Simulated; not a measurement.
Runs of the program on BiTe. It takes space group R-3m (No. 166, trigonal). The conventional cell has a = 4.845 Å, b = 4.845 Å, c = 9.952 Å, α = 90.00°, β = 90.00°, γ = 120.00°. Around Bi (site symmetry -3m) lie 6 Te at 3.25 Å. Te (site symmetry -3m) is surrounded by 6 Bi at 3.25 Å. The cell comes from a database or a generator and needn't be the stable form of this composition.

```csv
task,level,spin,cell,k mesh,smearing,points for each segment of the path,gap on the mesh (eV),pressure (GPa),relaxed volume (Å³/atom)
relaxation of cell and atoms,RPBE+D3(BJ),off,relaxed,7 × 7 × 7,fermi-dirac 0.05 eV,-,none,0.0,21.81
band structure,PBE,"SOC, no magnetisation",as given,5 × 5 × 5,fermi-dirac 0.05 eV,14,none,1.3,-
single point,PBE,off,as given,7 × 7 × 7,gaussian 0.028 eV,-,none,0.2,-
phonons,PBE,off,as given,5 × 5 × 5,fermi-dirac 0.05 eV,-,none,-,-
relaxation of cell and atoms,PBE+D4,off,relaxed,7 × 7 × 7,fermi-dirac 0.05 eV,-,none,0.0,31.98
relaxation of cell and atoms,PBE,off,relaxed,7 × 7 × 7,fermi-dirac 0.05 eV,-,none,0.0,(a)
single point,PBE,off,as given,7 × 7 × 7,gaussian 0.011 eV,-,none,0.2,-
band structure,PBE,off,as given,7 × 7 × 7,fermi-dirac 0.05 eV,14,none,0.2,-
```

Alike in all rows: potentials or basis built-in PAW; cutoff (eV) 420.

Problem. Estimate the missing entries.

Solution. (a) 33.82.

Caveats: spin-orbit coupling is left out, which moves the levels of the heavy elements (some runs); the plane-wave basis is chosen anew once the cell has moved, so the energies of steps on either side of that aren't comparable (some runs); pairwise dispersion overbinds metals, which lowers pressure and volume (some runs); the volume moved by over 15 % (some runs); the PAW data sets come from PBE, with cores solved anew for the run's functional, which leaves a small shift of forces and pressure (some runs).

A k mesh can miss the band edges, and rows without SOC leave out spin-orbit coupling on Bi, Te.

A gap of «none» marks a metal or a gap under the smearing width.

Wall times: PBE single point (2 runs, 2 atoms), 6.2 to 6.3 s each; PBE band structure (2 atoms), 10 s; PBE cell relaxation (2 atoms), 19 s; PBE phonon run, 28 s; PBE+D4 cell relaxation (2 atoms), 33 s; PBE band structure with spin-orbit coupling (2 atoms), 44 s; RPBE+D3(BJ) cell relaxation (2 atoms), 55 s. They ran on 2 threads of Intel Xeon at 2.5 GHz (Skylake/Cascade Lake). Launch command: `dft run input.yaml --threads 2 --pin off --max-ram 5632MiB --backend cpu --events-out ev --progress --plain --runs-dir out`. Each time covers all that its run computed. The hosts were shared, so the times are rough. The program was a development build.
